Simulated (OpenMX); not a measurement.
Sc2C:

```
Sc C
1.0
     3.33284    0.00000    0.00000
    -1.66642    2.88632    0.00000
     0.00000    0.00000    5.64987
Sc C
2 1
Direct
  0.33333 0.66667 0.28244
  0.66667 0.33333 0.71756
  0.00000 0.00000 0.50000
```

The cell comes from a database or a generator and needn't be the stable form of this composition.

| Property | Result |
| --- | --- |
| Program | OpenMX 3.8.5 |
| Task | single point |
| Functional | PBE |
| Potentials or basis | OpenMX 2013 PBE set, Sc7.0-s3p2d2, C6.0-s2p2d1, grid cutoff 400 Ry |
| k mesh | 9 × 9 × 5 |
| Occupations | fermi-dirac, width 0.05 eV |
| Spin | no spin polarisation |

On this cell: pressure -0.5 GPa; largest force 0.146 eV/Å; band gap on the k mesh none (metal or under the smearing width).

The same run follows on a disturbed copy (atoms moved at random, drawn with an rms of 0.05 Å):

```xyz
3
Lattice="3.3328 0.0000 0.0000 -1.6664 2.8863 0.0000 0.0000 0.0000 5.6499" Properties=species:S:1:pos:R:3 pbc="T T T"
Sc   -0.0054    1.9416    1.5448
Sc    1.6781    0.9288    4.0021
C     0.0008    0.0153    2.7927
```

**Question.** What changes?

**Answer.** The energy (extrapolated to zero smearing) moves by +3.3 meV/atom; pressure -0.4 GPa; largest force 0.391 eV/Å; band gap on the k mesh none (metal or under the smearing width).

Forces on the atoms (eV/Å):
```
Sc   0.050 -0.112 -0.078
Sc  -0.077  0.291  0.250
C    0.028 -0.176 -0.173
```

Cost: of two timed runs behind this (PBE single point; inputs of 3 atoms), the shorter took 2 min of wall time and the longer 2.2 min, on one thread of Intel Xeon 6975P-C (Granite Rapids). Launch command: `openmx Sc2C.dat -nt 1 > Sc2C.std`. The hosts were shared with other jobs, which can slow a run.
